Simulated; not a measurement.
**CH₃NSTe: one molecule under many settings**

How do the results and run time of CH₃NSTe respond when the settings are drawn wide?

Computed with an electronic-structure code, Gaussian basis. Level: the settings change from run to run.

2 further runs of the same task are left out: 2 for a known fault of the program. Runs told in other sessions of the task aren't counted.

## (1) The geometry

The structure was relaxed beforehand with PBE0-D4 in a triple-zeta def2 set. Te takes a core potential in def2 sets; no spin-orbit term is included.

SMILES `NC(=S)[TeH]`, 7 atoms, charge 0, spin multiplicity 1.

Atoms are counted from 1 here; the program's logs count them from 0.

Bond lengths: N1–C2 1.338 Å, N1–H5 1.008 Å, N1–H6 1.005 Å, C2–S3 1.629 Å, C2–Te4 2.140 Å, Te4–H7 1.649 Å. Angles: C2–N1–H5 118.2°, C2–N1–H6 123.2°, H5–N1–H6 118.7°, N1–C2–S3 124.2°, N1–C2–Te4 112.0°, S3–C2–Te4 123.8°, C2–Te4–H7 91.4°.

## (2) CAM-B3LYP/ANO-RCC-VTZP

Options: charge +1, multiplicity 2, a point charge of -1.00 e beside it.

Contents of in.yaml:

```yaml
crystal:
  periodic: [false, false, false]
  atoms:
    - {symbol: N, position_ang: [-0.562204, 0.830996, 0.689751]}
    - {symbol: C, position_ang: [0.051237, -0.250784, 0.194864]}
    - {symbol: S, position_ang: [0.365241, -1.597744, 1.055049]}
    - {symbol: Te, position_ang: [0.574195, -0.004695, -1.865108]}
    - {symbol: H, position_ang: [-0.849833, 0.814772, 1.655778]}
    - {symbol: H, position_ang: [-0.749945, 1.654509, 0.144438]}
    - {symbol: H, position_ang: [1.232708, -1.515155, -1.920372]}
basis:
  gaussian: {orbitals: ANO-RCC-VTZP, point_charges: [{charge: -1.00, position_ang: [5.943, -0.978, 0.834]}]}
total_charge: 1
magnetization: {spin_polarized: true, initial_magnetization: 1}
hamiltonian: {xc: {name: CAM-B3LYP}}
```

The run is started by

```console
> dft run in.yaml --threads 2 --pin off --events-out ev --progress --plain --max-ram 4352MiB
```

Log:

```text
Functional definition: CAM-B3LYP
  name "CAM-B3LYP"
  cite "Yanai, Tew & Handy, Chem. Phys. Lett. 393, 51 (2004) doi:10.1016/j.cplett.2004.06.011"
  cite "Iikura, Tsuneda, Yanai & Hirao, J. Chem. Phys. 115, 3540 (2001) doi:10.1063/1.1383587"
  cite "Becke, Phys. Rev. A 38, 3098 (1988) doi:10.1103/PhysRevA.38.3098"
  cite "Lee, Yang & Parr, Phys. Rev. B 37, 785 (1988) doi:10.1103/PhysRevB.37.785"
  cite "Vosko, Wilk & Nusair, Can. J. Phys. 58, 1200 (1980) doi:10.1139/p80-159"
  parameter alpha = 0.19
  parameter beta = 0.46
  parameter omega = 0.33/bohr
  parameter ac = 0.81
  # Exact exchange under (alpha + beta erf(omega r))/r, Becke's under what is left of 1/r.
  exchange = (1 - alpha - beta)*b88_x + beta*b88_x_sr(omega) + alpha*exact_x + beta*exact_x_lr(omega)
  correlation = (1 - ac)*vwn5_c + ac*lyp_c
1721 factors; their error is unknown
354 factors; integrals over basis functions are off by at most 4.5e-5 eV
mean field evaluation 1: about -198297.4750 eV, gradient 6.0e1 eV
mean field evaluation 2: about -198239.0822 eV, gradient 1.1e2 eV
mean field evaluation 4: about -198313.1846 eV, gradient 6.9e0 eV
mean field evaluation 8: about -198313.4446 eV, gradient 4.3e-1 eV
mean field evaluation 16: about -198313.6221 eV, gradient 2.7e-2 eV
mean field evaluation 32: about -198313.9433 eV, gradient 1.3e-5 eV
mean field -198313.94328850 eV, -7287.9029938335 hartree, gradient 9.6e-6 eV, S^2 0.757222; 4 other end points of the search recorded, 0 dependent functions left out
reference -198313.94342255 eV, -7287.9029987598 hartree; 42, 41 occupied and 162, 163 virtual orbitals, 1721 factors
Total energy: -198313.94342255 eV, -7287.9029987598 hartree
Relativity: scalar
```

Run time: 29 s. Hardware: 2 threads of AMD EPYC 9R45, shared host; peak memory 1.8 GiB.

⟨S²⟩ 0.757.

## (3) revPBE0/def2-mTZVP

Set apart from the defaults: D4 dispersion, relativity set to none.

in.yaml: that of step 2 with these lines changed.

```diff
@@ -11,5 +11,4 @@
 basis:
-  gaussian: {orbitals: ANO-RCC-VTZP, point_charges: [{charge: -1.00, position_ang: [5.943, -0.978, 0.834]}]}
-total_charge: 1
-magnetization: {spin_polarized: true, initial_magnetization: 1}
-hamiltonian: {xc: {name: CAM-B3LYP}}
+  gaussian: {orbitals: def2-mTZVP}
+hamiltonian: {xc: {name: revPBE0}, dispersion: d4, pseudopotentials: {relativity: none}}
+output: {forces: true}
```

Same command.

Log:

```text
Functional definition: revPBE0
  name "revPBE0"
  cite "Zhang & Yang, Phys. Rev. Lett. 80, 890 (1998) doi:10.1103/PhysRevLett.80.890"
  cite "Adamo & Barone, J. Chem. Phys. 110, 6158 (1999) doi:10.1063/1.478522"
  cite "Perdew, Burke & Ernzerhof, Phys. Rev. Lett. 77, 3865 (1996) doi:10.1103/PhysRevLett.77.3865"
  parameter a = 0.25
  parameter kappa = 1.245
  parameter beta = 0.06672455060314922
  exchange = (1 - a)*pbe_x(kappa = kappa, mu = beta*pi^2/3) + a*exact_x
  correlation = pbe_c(beta = beta)
1047 factors; integrals over basis functions are off by at most 9.7e-4 eV
mean field evaluation 1: about -20697.0967 eV, gradient 5.3e1 eV
mean field evaluation 2: about -20687.3062 eV, gradient 8.0e1 eV
mean field evaluation 4: about -20702.9468 eV, gradient 7.5e0 eV
mean field evaluation 8: about -20703.2764 eV, gradient 2.2e-1 eV
mean field evaluation 16: about -20703.2766 eV, gradient 1.4e-4 eV
mean field -20703.27657413 eV, -760.8313809143 hartree, gradient 5.4e-5 eV, S^2 0.000000; 0 other end points of the search recorded, 0 dependent functions left out
the calculation of the forces begins
reference -20703.27660751 eV, -760.8313821410 hartree; 28, 28 occupied and 77, 77 virtual orbitals, 1047 factors
Total energy: -20703.77052412 eV, -760.8495332416 hartree
Atom 0 at    -0.562204     0.830996     0.689751 Å, force    -0.023907     0.045410     0.016951 eV/Å
Atom 1 at     0.051237    -0.250784     0.194864 Å, force    -0.044845     0.208795    -0.147902 eV/Å
Atom 2 at     0.365241    -1.597744     1.055049 Å, force     0.103226    -0.457193     0.303536 eV/Å
Atom 3 at     0.574195    -0.004695    -1.865108 Å, force    -0.023460     0.223365    -0.234224 eV/Å
Atom 4 at    -0.849833     0.814772     1.655778 Å, force    -0.042441     0.050875     0.067341 eV/Å
Atom 5 at    -0.749945     1.654509     0.144438 Å, force    -0.045672     0.108830    -0.003782 eV/Å
Atom 6 at     1.232708    -1.515155    -1.920372 Å, force     0.077100    -0.180082    -0.001921 eV/Å
Dipole moment:    -0.252334     0.695922    -0.150806 e Å
```

Run time: 1.4 s. Hardware: 2 threads of AMD EPYC 9R45, shared host.

Largest force 0.558 eV/Å, dipole 3.63 D.

## (4) revPBE0/def2-TZVPP

This run has charge +1, multiplicity 2, coordinates scaled by 0.96, D4 dispersion, high accuracy.

Contents of in.yaml:

```yaml
crystal:
  periodic: [false, false, false]
  atoms:
    - {symbol: N, position_ang: [-0.539716, 0.797756, 0.662161]}
    - {symbol: C, position_ang: [0.049187, -0.240752, 0.187070]}
    - {symbol: S, position_ang: [0.350632, -1.533834, 1.012847]}
    - {symbol: Te, position_ang: [0.551228, -0.004507, -1.790504]}
    - {symbol: H, position_ang: [-0.815840, 0.782181, 1.589547]}
    - {symbol: H, position_ang: [-0.719947, 1.588329, 0.138660]}
    - {symbol: H, position_ang: [1.183399, -1.454548, -1.843557]}
basis:
  gaussian: {orbitals: def2-TZVPP}
total_charge: 1
magnetization: {spin_polarized: true, initial_magnetization: 1}
hamiltonian: {xc: {name: revPBE0}, dispersion: d4}
accuracy: high
output: {forces: true}
```

The command is unchanged.

Log:

```text
Functional definition: revPBE0
  name "revPBE0"
  cite "Zhang & Yang, Phys. Rev. Lett. 80, 890 (1998) doi:10.1103/PhysRevLett.80.890"
  cite "Adamo & Barone, J. Chem. Phys. 110, 6158 (1999) doi:10.1063/1.478522"
  cite "Perdew, Burke & Ernzerhof, Phys. Rev. Lett. 77, 3865 (1996) doi:10.1103/PhysRevLett.77.3865"
  parameter a = 0.25
  parameter kappa = 1.245
  parameter beta = 0.06672455060314922
  exchange = (1 - a)*pbe_x(kappa = kappa, mu = beta*pi^2/3) + a*exact_x
  correlation = pbe_c(beta = beta)
3522 factors; integrals over basis functions are off by at most 3.6e-9 eV
mean field evaluation 1: about -20671.4772 eV, gradient 7.2e1 eV
mean field evaluation 2: about -20534.5755 eV, gradient 1.5e2 eV
mean field evaluation 4: about -20693.8666 eV, gradient 1.6e1 eV
mean field evaluation 8: about -20695.1489 eV, gradient 7.8e-1 eV
mean field evaluation 16: about -20695.2252 eV, gradient 6.0e-2 eV
mean field evaluation 32: about -20695.4829 eV, gradient 4.5e-6 eV
mean field -20695.48285415 eV, -760.5449669881 hartree, gradient 2.9e-8 eV, S^2 0.757637; 5 other end points of the search recorded, 0 dependent functions left out
the calculation of the forces begins
reference -20695.48285728 eV, -760.5449671028 hartree; 28, 27 occupied and 168, 169 virtual orbitals, 3522 factors
Total energy: -20695.94954981 eV, -760.5621177369 hartree
Atom 0 at    -0.539716     0.797756     0.662161 Å, force    -0.156145    -0.050009     0.588066 eV/Å
Atom 1 at     0.049187    -0.240752     0.187070 Å, force    -0.184934     1.857557    -2.024681 eV/Å
Atom 2 at     0.350632    -1.533834     1.012847 Å, force     1.013525    -3.633147     1.790722 eV/Å
Atom 3 at     0.551228    -0.004507    -1.790504 Å, force    -0.045132     0.943946    -1.141667 eV/Å
Atom 4 at    -0.815840     0.782181     1.589547 Å, force    -0.790623     0.385700     2.055935 eV/Å
Atom 5 at    -0.719947     1.588329     0.138660 Å, force    -0.470269     1.869534    -1.090767 eV/Å
Atom 6 at     1.183399    -1.454548    -1.843557 Å, force     0.633578    -1.373581    -0.177609 eV/Å
Dipole moment:    -0.307435     0.202894     0.718845 e Å
```

Run time: 26 s. Hardware: 2 threads of AMD EPYC 9R45, shared host; peak memory 1.4 GiB.

Largest force 4.175 eV/Å, ⟨S²⟩ 0.758.

## (5) BLYP/ANO-RCC-VTZP

Options: multiplicity 3, high accuracy.

Contents of in.yaml:

```yaml
crystal:
  periodic: [false, false, false]
  atoms:
    - {symbol: N, position_ang: [-0.562204, 0.830996, 0.689751]}
    - {symbol: C, position_ang: [0.051237, -0.250784, 0.194864]}
    - {symbol: S, position_ang: [0.365241, -1.597744, 1.055049]}
    - {symbol: Te, position_ang: [0.574195, -0.004695, -1.865108]}
    - {symbol: H, position_ang: [-0.849833, 0.814772, 1.655778]}
    - {symbol: H, position_ang: [-0.749945, 1.654509, 0.144438]}
    - {symbol: H, position_ang: [1.232708, -1.515155, -1.920372]}
basis:
  gaussian: {orbitals: ANO-RCC-VTZP}
magnetization: {spin_polarized: true, initial_magnetization: 2}
hamiltonian: {xc: {name: BLYP}}
accuracy: high
output: {forces: true}
```

The command is unchanged.

Log:

```text
Functional definition: BLYP
  name "BLYP"
  cite "Becke, Phys. Rev. A 38, 3098 (1988) doi:10.1103/PhysRevA.38.3098"
  cite "Lee, Yang & Parr, Phys. Rev. B 37, 785 (1988) doi:10.1103/PhysRevB.37.785"
  parameter beta = 0.0042
  parameter a = 0.04918
  parameter b = 0.132
  parameter c = 0.2533
  parameter d = 0.349
  exchange = b88_x(beta = beta)
  correlation = lyp_c(a = a, b = b, c = c, d = d)
3812 factors; integrals over basis functions are off by at most 5.0e-9 eV
mean field evaluation 1: about -198293.3485 eV, gradient 6.4e1 eV
mean field evaluation 2: about -198061.7150 eV, gradient 1.8e2 eV
mean field evaluation 4: about -198293.2136 eV, gradient 5.0e1 eV
mean field evaluation 8: about -198312.8227 eV, gradient 8.6e0 eV
mean field evaluation 16: about -198313.4504 eV, gradient 1.0e0 eV
mean field evaluation 32: about -198311.9677 eV, gradient 6.6e0 eV
mean field evaluation 64: about -198312.5474 eV, gradient 1.8e0 eV
mean field evaluation 96: about -198313.4233 eV, gradient 1.5e-1 eV
mean field -198313.45929044 eV, -7287.8852072331 hartree, gradient 2.8e-8 eV, S^2 2.004434; 8 other end points of the search recorded, 0 dependent functions left out
the calculation of the forces begins
reference -198313.45934127 eV, -7287.8852091010 hartree; 43, 41 occupied and 161, 163 virtual orbitals, 3812 factors
Total energy: -198313.45934127 eV, -7287.8852091010 hartree
Relativity: scalar
Atom 0 at    -0.562204     0.830996     0.689751 Å, force    -0.465195    -0.200563     0.713394 eV/Å
Atom 1 at     0.051237    -0.250784     0.194864 Å, force    -0.031456     0.596549     0.720714 eV/Å
Atom 2 at     0.365241    -1.597744     1.055049 Å, force     0.392603    -1.683559     0.891337 eV/Å
Atom 3 at     0.574195    -0.004695    -1.865108 Å, force    -0.014108     1.793363    -2.662743 eV/Å
Atom 4 at    -0.849833     0.814772     1.655778 Å, force    -0.190366     0.178342     0.210803 eV/Å
Atom 5 at    -0.749945     1.654509     0.144438 Å, force     0.075295     0.480701    -0.480196 eV/Å
Atom 6 at     1.232708    -1.515155    -1.920372 Å, force     0.233226    -1.164833     0.606692 eV/Å
Dipole moment:    -0.296529     0.391668     0.149436 e Å
```

It took 2.8 min on 2 threads of AMD EPYC 9R45, shared host; peak memory 1.6 GiB.

Largest force 3.210 eV/Å, dipole 2.47 D, ⟨S²⟩ 2.004.

## (6) wB97M-V/def2-TZVPP

This run has charge +1, multiplicity 2, relativity set to none.

in.yaml: that of step 5 with these lines changed.

```diff
@@ -11,6 +11,6 @@
 basis:
-  gaussian: {orbitals: ANO-RCC-VTZP}
-magnetization: {spin_polarized: true, initial_magnetization: 2}
-hamiltonian: {xc: {name: BLYP}}
-accuracy: high
+  gaussian: {orbitals: def2-TZVPP}
+total_charge: 1
+magnetization: {spin_polarized: true, initial_magnetization: 1}
+hamiltonian: {xc: {name: wB97M-V}, pseudopotentials: {relativity: none}}
 output: {forces: true}
```

Launched as before.

Log:

```text
Functional definition: wB97M-V
  name "wB97M-V"
  cite "Mardirossian & Head-Gordon, J. Chem. Phys. 144, 214110 (2016) doi:10.1063/1.4952647"
  cite "Becke, J. Chem. Phys. 107, 8554 (1997) doi:10.1063/1.475007"
  cite "Vydrov & Van Voorhis, J. Chem. Phys. 133, 244103 (2010) doi:10.1063/1.3521275"
  # Of w^i u^j: cxij and so on, Table III.
  parameter omega = 0.3/bohr
  parameter cx = 0.15
  parameter cx01 = 1.007
  parameter cx10 = 0.259
  parameter css00 = 0.443
  parameter css04 = -1.437
  parameter css10 = -4.535
  parameter css20 = -3.390
  parameter css43 = 4.278
  parameter cos00 = 1.000
  parameter cos10 = 1.358
  parameter cos20 = 2.924
  parameter cos21 = -8.812
  parameter cos60 = -1.390
  parameter cos61 = 9.142
  parameter b = 6.0
  parameter c = 0.01
  gx(w, u) = 1 - cx + cx01*u + cx10*w
  gss(w, u) = css00 + css04*u^4 + css10*w + css20*w^2 + css43*w^4*u^3
  gos(w, u) = cos00 + cos10*w + (cos20 + cos21*u)*w^2 + (cos60 + cos61*u)*w^6
  exchange = spin_sum(e_x_unif_sr(omega)*gx(b97_w, b97_u_x)) + cx*exact_x_sr(omega) + exact_x_lr(omega)
  correlation = spin_sum(e_c_pw_mod_same_spin*gss(b97_w, b97_u_same))
      + integral(e_c_pw_mod_opposite_spin*gos(b97_w_opposite, b97_u_opposite)) + vv10(b, c)
1214 factors; their error is unknown
258 factors; integrals over basis functions are off by at most 3.0e-5 eV
mean field evaluation 1: about -20683.3135 eV, gradient 5.0e1 eV
mean field evaluation 2: about -20669.7245 eV, gradient 7.0e1 eV
mean field evaluation 4: about -20694.5303 eV, gradient 3.5e0 eV
mean field evaluation 8: about -20694.6221 eV, gradient 2.3e-1 eV
mean field evaluation 16: about -20694.6712 eV, gradient 5.0e-3 eV
mean field evaluation 32: about -20694.9771 eV, gradient 2.7e-4 eV
mean field -20694.97710318 eV, -760.5263809827 hartree, gradient 1.8e-5 eV, S^2 0.755434; 4 other end points of the search recorded, 0 dependent functions left out
the calculation of the forces begins
reference -20694.97714756 eV, -760.5263826136 hartree; 28, 27 occupied and 168, 169 virtual orbitals, 1214 factors
Total energy: -20694.97714756 eV, -760.5263826136 hartree
Atom 0 at    -0.562204     0.830996     0.689751 Å, force     0.558177    -1.395812     0.123127 eV/Å
Atom 1 at     0.051237    -0.250784     0.194864 Å, force    -0.789993     2.257837    -0.580716 eV/Å
Atom 2 at     0.365241    -1.597744     1.055049 Å, force     0.288187    -0.820716     0.210310 eV/Å
Atom 3 at     0.574195    -0.004695    -1.865108 Å, force     0.100144    -0.436392     0.287531 eV/Å
Atom 4 at    -0.849833     0.814772     1.655778 Å, force    -0.149162     0.309258     0.057039 eV/Å
Atom 5 at    -0.749945     1.654509     0.144438 Å, force    -0.017977     0.080394    -0.052367 eV/Å
Atom 6 at     1.232708    -1.515155    -1.920372 Å, force     0.010624     0.005430    -0.044924 eV/Å
Dipole moment:    -0.322222     0.197626     0.776755 e Å
```

Run time: 27 s. Hardware: 2 threads of AMD EPYC 9R45, shared host; peak memory 1.1 GiB.

Largest force 2.462 eV/Å, ⟨S²⟩ 0.755.

## (7) SVWN5/x2c-TZVPPall

Options: atoms shaken by 0.03 Å.

Contents of in.yaml:

```yaml
crystal:
  periodic: [false, false, false]
  atoms:
    - {symbol: N, position_ang: [-0.566413, 0.824296, 0.665012]}
    - {symbol: C, position_ang: [0.078139, -0.253655, 0.202796]}
    - {symbol: S, position_ang: [0.393042, -1.602862, 0.977779]}
    - {symbol: Te, position_ang: [0.570723, 0.038379, -1.903451]}
    - {symbol: H, position_ang: [-0.820088, 0.817427, 1.619217]}
    - {symbol: H, position_ang: [-0.749307, 1.640875, 0.143116]}
    - {symbol: H, position_ang: [1.250446, -1.504273, -1.883013]}
basis:
  gaussian: {orbitals: x2c-TZVPPall}
hamiltonian: {xc: {name: SVWN5}}
output: {forces: true}
```

Same command.

Log:

```text
Functional definition: SVWN5
  name "SVWN5"
  cite "Dirac, Proc. Camb. Phil. Soc. 26, 376 (1930) doi:10.1017/S0305004100016108"
  cite "Slater, Phys. Rev. 81, 385 (1951) doi:10.1103/PhysRev.81.385"
  cite "Vosko, Wilk & Nusair, Can. J. Phys. 58, 1200 (1980) doi:10.1139/p80-159"
  exchange = slater_x
  correlation = vwn5_c
1305 factors; their error is unknown
mean field evaluation 1: about -198069.1048 eV, gradient 8.2e1 eV
mean field evaluation 2: about -197950.8338 eV, gradient 1.9e2 eV
mean field evaluation 4: about -198082.2345 eV, gradient 2.5e1 eV
mean field evaluation 8: about -198083.6293 eV, gradient 6.6e-1 eV
mean field evaluation 16: about -198083.6109 eV, gradient 6.0e-4 eV
mean field -198083.61088126 eV, -7279.4384339924 hartree, gradient 3.3e-5 eV, S^2 0.000000; 0 other end points of the search recorded, 0 dependent functions left out
the calculation of the forces begins
reference -198083.61091222 eV, -7279.4384351304 hartree; 42, 42 occupied and 164, 164 virtual orbitals, 1305 factors
Total energy: -198083.61091222 eV, -7279.4384351304 hartree
Relativity: scalar
Atom 0 at    -0.566413     0.824296     0.665012 Å, force     0.693659    -1.275155    -0.218983 eV/Å
Atom 1 at     0.078139    -0.253655     0.202796 Å, force    -0.330736     1.114511    -1.395489 eV/Å
Atom 2 at     0.393042    -1.602862     0.977779 Å, force     0.242924    -0.898814     0.805581 eV/Å
Atom 3 at     0.570723     0.038379    -1.903451 Å, force     0.156433    -0.442722     0.312323 eV/Å
Atom 4 at    -0.820088     0.817427     1.619217 Å, force    -0.459165    -0.000362     1.505915 eV/Å
Atom 5 at    -0.749307     1.640875     0.143116 Å, force    -0.156756     1.111457    -0.915563 eV/Å
Atom 6 at     1.250446    -1.504273    -1.883013 Å, force    -0.146357     0.391085    -0.093784 eV/Å
Dipole moment:    -0.246204     0.592095    -0.010933 e Å
```

Wall time 1.4 s (2 threads of AMD EPYC 9R45, shared host); peak memory 0.28 GiB.

Largest force 1.816 eV/Å, dipole 3.08 D.

## (8) All runs side by side

| level | charge | multiplicity | geometry | functions | energy (eV) | time |
| --- | --- | --- | --- | --- | --- | --- |
| CAM-B3LYP/ANO-RCC-VTZP | 1 | 2 | relaxed, point charge | 204 | -198313.943 | 29 s |
| revPBE0/def2-mTZVP | 0 | 1 | relaxed | 105 | -20703.771 | 1.4 s |
| revPBE0/def2-TZVPP | 1 | 2 | scaled | 196 | -20695.950 | 26 s |
| BLYP/ANO-RCC-VTZP | 0 | 3 | relaxed | 204 | -198313.459 | 2.8 min |
| wB97M-V/def2-TZVPP | 1 | 2 | relaxed | 196 | -20694.977 | 27 s |
| SVWN5/x2c-TZVPPall | 0 | 1 | shaken | 206 | -198083.611 | 1.4 s |

## (9) Summary of results

| quantity | value |
| --- | --- |
| runs | 6 |
| quickest | SVWN5/x2c-TZVPPall, 1.4 s |
| slowest | BLYP/ANO-RCC-VTZP, 2.8 min |

The runs differ in state or geometry as well as level, so their energies can't be set against each other. Run time spans a factor of 124, from SVWN5/x2c-TZVPPall to BLYP/ANO-RCC-VTZP. The jobs differ in tasks and options as well as level. At the PBE0-D4/def2-TZVP geometry and in the same state, the sound runs without point charges leave forces up to 0.56 eV/Å (revPBE0/def2-mTZVP), against 1.8 eV/Å where the atoms were moved.
